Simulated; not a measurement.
# RbLuO2: stress in a strained cell

RbLuO2 is deformed so: zz strain of -1 %. What stress and forces result, by LAPW, PAW and all-electron datasets made for the crystal?

Program: an electronic-structure code. Level of theory: DFT PBEsol, scalar-relativistic. These are calculated values, not measurements.

### 1 The system as given

It takes space group R-3m (No. 166, trigonal). The conventional cell has a = 3.400 Å, b = 3.400 Å, c = 19.150 Å, α = 90.00°, β = 90.00°, γ = 120.00°. Rb (site symmetry -3m) is surrounded by 6 O at 2.88 Å. Around Lu (site symmetry -3m) lie 6 O at 2.24 Å. Around O (site symmetry 3m) lie 3 Lu at 2.24 Å and 3 Rb at 2.88 Å.

Coordinates:

```
CELL_PARAMETERS angstrom
1.70000 0.98150 6.38333
-1.70000 0.98150 6.38333
0.00000 -1.96299 6.38333
ATOMIC_POSITIONS crystal
Rb 0.00000 0.00000 0.00000
Lu 0.50000 0.50000 0.50000
O 0.22300 0.22300 0.22300
O 0.77700 0.77700 0.77700
```

Atoms are numbered in the order of the input: Rb1, Lu2, O3, O4.

### 2 The deformed structure

Space group R-3m before, R-3m after.

### 3 All-electron LAPW

File input.yaml:

```yaml
crystal:
  lattice:
    - [1.7000007853, 0.981495911, 6.3194967]
    - [-1.7000007853, 0.981495911, 6.3194967]
    - [0.0, -1.962991822, 6.3194967]
  atoms:
    - { symbol: Rb, position: [0.0, 0.0, 0.0] }
    - { symbol: Lu, position: [0.5, 0.5, 0.5] }
    - { symbol: O, position: [0.223, 0.223, 0.223] }
    - { symbol: O, position: [0.777, 0.777, 0.777] }
kpoints:
  mp_grid: { grid: [10, 10, 10] }
  band_path:
    path:
      - [0.0, 0.0, 0.0]
      - [0.5, 0.5, 0.5]
      - [0.8172520484, 0.1827479516, 0.5]
      - [0.5, -0.1827479516, 0.1827479516]
      - [0.5, 0.0, 0.0]
      - [0.0, 0.0, 0.0]
      - [0.3413739758, -0.3413739758, 0.0]
      - [0.6586260242, 0.0, 0.3413739758]
      - [0.5, 0.0, 0.5]
    npoints: 5
scf:
  occupations: { method: fermi_dirac, width: 0.03 }
hamiltonian:
  xc: pbesol
  pseudopotentials: { kind: all_electron, lapw: { basis_error: 0.001 } }
output:
  forces: true
  stress: true
  eigenvalues: true
```

On the command line:

```bash
dft run input.yaml --threads 1 --pin off --max-ram 4096MiB --backend cpu --events-out ev --progress --plain --runs-dir out
```

The program printed, shortened:

```text
LAPW: plane waves up to 9.819 Å⁻¹, error target 1.0e-3 eV per atom; small_component_spin mean_spin; O in spheres of 0.957 Å, 8 of its electrons in bands, Dirac shells []; Rb in spheres of 1.278 Å, 27 of its electrons in bands, Dirac shells []; Lu in spheres of 1.278 Å, 43 of its electrons [...]
Pseudopotentials: kind: all_electron
Pseudopotential: Rb, LAPW, valence charge 27, Koelling and Harmon's equation, gaussian nucleus
Pseudopotential: Lu, LAPW, valence charge 43, Koelling and Harmon's equation, gaussian nucleus
Pseudopotential: O, LAPW, valence charge 8, Koelling and Harmon's equation, gaussian nucleus
Functional definition: PBEsol
[...]
Crystal: 4 atoms, lattice volume = 63.266 Å³
Basis set: ecut = 367.3419427080748 eV, 1003 PW (Γ), FFT grids on a1−a3, a2−a3, a3, exchange–correlation at level 2
Bands: 52, of which v1, the nominal top of the filled ones, is band 43 counted from 1 (42 counted from 0)
Symmetry: 12 space group operations
Space group: R-3m (ITA 166), of the structure as read, at distance tolerance 4.0e-5 Å
k-points: 116 of 1000
[...]
SCF iter   1: F=—  HF=-481288.410284 eV  |F-HF|=—  |Δ(HF+E_count)|=         —  Δρ=9.89e-2  dr2=9.05e0  ethr=1.05e-2  ⟨swp⟩=2.0  Hψ=36645  notcnv=0
[...]
the basis was enlarged: its passes take 515.0 KiB over the memory plan, 1 of 1 planned eigensolver slots
[...]
SCF iter  11: F=-481283.846491 eV  HF=-481283.846491 eV  |F-HF|=4.60e-9  |Δ(HF+E_count)|=   1.07e-7  Δρ=2.42e-6  dr2=5.43e-9  ethr=3.17e-10  ⟨swp⟩=3.0  Hψ=18556  notcnv=0
[...]
NSCF: frozen V_eff on 41 k-points
SCF converged after 11 iterations
Free energy (F): -481283.846491 eV
[...]
E sigma→0 (E₀):  -481283.846491 eV
Fermi energy:    13.353048 eV
[...]
--- Forces (eV/Å), atoms counted from 1 ---
  atom   1  Rb     0.00000000     0.00000000    -0.00000000
  atom   2  Lu     0.00000000     0.00000000     0.00000000
  atom   3  O      0.00000000     0.00000000     0.59784324
  atom   4  O      0.00000000    -0.00000000    -0.59784324
[...]
--- Stress (GPa, compression-positive) ---
        0.991836       0.000000       0.000000
        0.000000       0.991836       0.000000
        0.000000       0.000000       4.023722
  P = ⅓ Tr σ = 2.0025 GPa (20.025 kbar)
--- Band table (eV; the first three rows and the last of 116) ---
[...]
```

Wall time 3.6 min (1 thread of Arm Neoverse V1, shared host); peak memory 1.3 GiB.

Result: pressure 2.00 GPa; gap 3.14 eV, indirect from Γ to F; largest force 0.598 eV/Å.

### 4 PAW on the default files

File input.yaml:

```yaml
crystal:
  lattice:
    - [1.7000007853, 0.981495911, 6.3194967]
    - [-1.7000007853, 0.981495911, 6.3194967]
    - [0.0, -1.962991822, 6.3194967]
  atoms:
    - { symbol: Rb, position: [0.0, 0.0, 0.0] }
    - { symbol: Lu, position: [0.5, 0.5, 0.5] }
    - { symbol: O, position: [0.223, 0.223, 0.223] }
    - { symbol: O, position: [0.777, 0.777, 0.777] }
kpoints:
  mp_grid: { grid: [10, 10, 10] }
scf:
  occupations: { method: fermi_dirac, width: 0.03 }
hamiltonian:
  xc: pbesol
  pseudopotentials: { kind: paw }
output:
  forces: true
  stress: true
  eigenvalues: true
  efg: { contact_densities: true }
```

On the command line:

```bash
dft run input.yaml --threads 1 --pin off --max-ram 4096MiB --backend cpu --events-out ev --progress --plain --runs-dir out
```

The program printed, shortened:

```text
[...]
Rb, Lu: output.efg is read without spin–orbit coupling, which moves field gradients at and beside such atoms by some per cent and up to a factor of two; PAW files take it under magnetization.noncollinear and magnetization.spin_orbit
[...]
Pseudopotentials: kind: paw
Pseudopotential: Rb, paw, valence charge 9, recommended cutoff 420 eV (normal)
Pseudopotential: Lu, paw, valence charge 25, recommended cutoff 420 eV (normal)
Pseudopotential: O, paw, valence charge 6, recommended cutoff 420 eV (normal)
[... 1 set-up line as earlier in the session ...]
[...]
Crystal: 4 atoms, lattice volume = 63.266 Å³
Basis set: ecut = 420 eV, 1227 PW (Γ), FFT grids on a1−a3, a2−a3, a3, exchange–correlation on 48×48×90 points (8 copies of the dense FFT grid, shifted against one another)
Bands: 28, of which v1, the nominal top of the filled ones, is band 23 counted from 1 (22 counted from 0)
[...]
--- Stress (GPa, compression-positive) ---
        0.992796       0.000000       0.000000
        0.000000       0.992796       0.000000
        0.000000       0.000000       4.027887
  P = ⅓ Tr σ = 2.0045 GPa (20.045 kbar)
--- PAW observables at the nuclei: V_zz in 10²¹ V/m², potentials from the cell's mean, atoms counted from 1 ---
  atom   1  Rb V_zz =   -13.524801   η = 0.0000   by run symmetry: allowed
            electrostatic potential = -5311.101497 V   contact ρ = 361345.783586 e/Å³
  atom   2  Lu V_zz =   +23.643885   η = 0.0000   by run symmetry: allowed
            electrostatic potential = -13869.370399 V   contact ρ = 6955994.203292 e/Å³
  atom   3  O  V_zz =    -0.209694   η = 0.0000   by run symmetry: allowed
            electrostatic potential = -627.395411 V   contact ρ = 2143.220107 e/Å³
  atom   4  O  V_zz =    -0.209694   η = 0.0000   by run symmetry: allowed
            electrostatic potential = -627.395411 V   contact ρ = 2143.220107 e/Å³
--- Band table (eV; the first three rows and the last of 116) ---
[... band rows left out ...]
[...]
```

Wall time 19 s (1 thread of Arm Neoverse V1, shared host); peak memory 0.51 GiB.

Read from it: pressure 2.00 GPa; gap on the k mesh 3.14 eV; largest force 0.600 eV/Å; Vzz Rb1 -13.52 (η = 0.00), Lu2 23.64 (η = 0.00), O3 -0.21 (η = 0.00) (10²¹ V/m²).

### 5 All-electron PAW on datasets made for the crystal

Changes to input.yaml since step 4:

```diff
@@ -16,3 +16,3 @@
   xc: pbesol
-  pseudopotentials: { kind: paw }
+  pseudopotentials: { kind: all_electron, datasets: crystal }
 output:
```

On the command line:

```bash
dft run input.yaml --threads 1 --pin off --max-ram 4096MiB --backend cpu --events-out ev --progress --plain --runs-dir out
```

The program printed, shortened:

```text
[...]
Rb, Lu: output.efg is read without spin–orbit coupling, which moves field gradients at and beside such atoms by some per cent and up to a factor of two; PAW files take it under magnetization.noncollinear and magnetization.spin_orbit
[...]
[... 1 set-up line as earlier in the session ...]
Pseudopotential: Rb, paw, valence charge 9, recommended cutoff 380 eV (normal), Koelling and Harmon's equation, gaussian nucleus
Pseudopotential: Lu, paw, valence charge 25, recommended cutoff 380 eV (normal), Koelling and Harmon's equation, gaussian nucleus
Pseudopotential: O, paw, valence charge 6, recommended cutoff 380 eV (normal), Koelling and Harmon's equation, gaussian nucleus
[... 1 set-up line as earlier in the session ...]
[...]
Crystal: 4 atoms, lattice volume = 63.266 Å³
[...]
--- Stress (GPa, compression-positive) ---
        0.991283       0.000000       0.000000
        0.000000       0.991283       0.000000
        0.000000       0.000000       4.023665
  P = ⅓ Tr σ = 2.0021 GPa (20.021 kbar)
--- PAW observables at the nuclei: V_zz in 10²¹ V/m², potentials from the cell's mean, atoms counted from 1 ---
  atom   1  Rb V_zz =   -13.359421   η = 0.0000   by run symmetry: allowed
            electrostatic potential = -5309.191611 V   contact ρ = 361414.778252 e/Å³
  atom   2  Lu V_zz =   +24.988380   η = 0.0000   by run symmetry: allowed
            electrostatic potential = -13866.675655 V   contact ρ = 6952874.147766 e/Å³
  atom   3  O  V_zz =    -0.195441   η = 0.0000   by run symmetry: allowed
            electrostatic potential = -626.629159 V   contact ρ = 2143.734648 e/Å³
  atom   4  O  V_zz =    -0.195441   η = 0.0000   by run symmetry: allowed
            electrostatic potential = -626.629159 V   contact ρ = 2143.734648 e/Å³
--- Band table (eV; the first three rows and the last of 116) ---
[... band rows left out ...]
[...]
```

It took 73 s on 1 thread of Arm Neoverse V1, shared host; peak memory 1.1 GiB.

In short: pressure 2.00 GPa; gap on the k mesh 3.14 eV; largest force 0.598 eV/Å; Vzz Rb1 -13.36 (η = 0.00), Lu2 24.99 (η = 0.00), O3 -0.20 (η = 0.00) (10²¹ V/m²).

### 6 Side by side

Stress (GPa, compression positive):

```
          method    xx    yy    zz    yz    xz    xy
            LAPW  0.99  0.99  4.02  0.00  0.00  0.00
             PAW  0.99  0.99  4.03  0.00  0.00  0.00
crystal datasets  0.99  0.99  4.02  0.00  0.00  0.00
```

Forces (eV/Å):

```
atom  LAPW x  LAPW y  LAPW z  PAW x  PAW y   PAW z  crystal datasets x  crystal datasets y  crystal datasets z
 Rb1   0.000   0.000   0.000  0.000  0.000   0.000               0.000               0.000               0.000
 Lu2   0.000   0.000   0.000  0.000  0.000   0.000               0.000               0.000               0.000
  O3   0.000   0.000   0.598  0.000  0.000   0.600               0.000               0.000               0.598
  O4   0.000   0.000  -0.598  0.000  0.000  -0.600               0.000               0.000              -0.598
```

| method | pressure (GPa) | gap on the k mesh (eV) | largest force (eV/Å) | Vzz Rb1 (10²¹ V/m²) | Vzz Lu2 (10²¹ V/m²) | Vzz O3 (10²¹ V/m²) | SCF cycles, by the record's count |
| --- | --- | --- | --- | --- | --- | --- | --- |
| LAPW | 2.00 | 3.14 | 0.598 | – | – | – | 11 |
| PAW | 2.00 | 3.14 | 0.600 | -13.52 | 23.64 | -0.21 | 8 |
| crystal datasets | 2.00 | 3.14 | 0.598 | -13.36 | 24.99 | -0.20 | 15 |

### 7 What came out

| quantity | value |
| --- | --- |
| pressure | LAPW 2.00, PAW 2.00, crystal datasets 2.00 GPa |
| largest shear or deviatoric stress (LAPW) | 2.02 GPa |

The largest part of the stress beyond the pressure is 2.02 GPa in size, in the zz component; the atoms are carried along and not relaxed. No run of the undeformed cell stands beside it, so pressure and stress hold what the given cell had before the change, as far as its symmetry allows. PAW: stress within 0.01 GPa of LAPW, forces within 2 meV/Å. Crystal datasets: stress within 0.01 GPa of LAPW, forces within 1 meV/Å. Spin-orbit coupling is left out, though the cell holds Lu; in elements this heavy it can shift bands and gaps by tenths of an eV.

The gaps are Kohn-Sham values of a semilocal functional, not quasiparticle or optical gaps. Such gaps usually fall short of the measured ones.
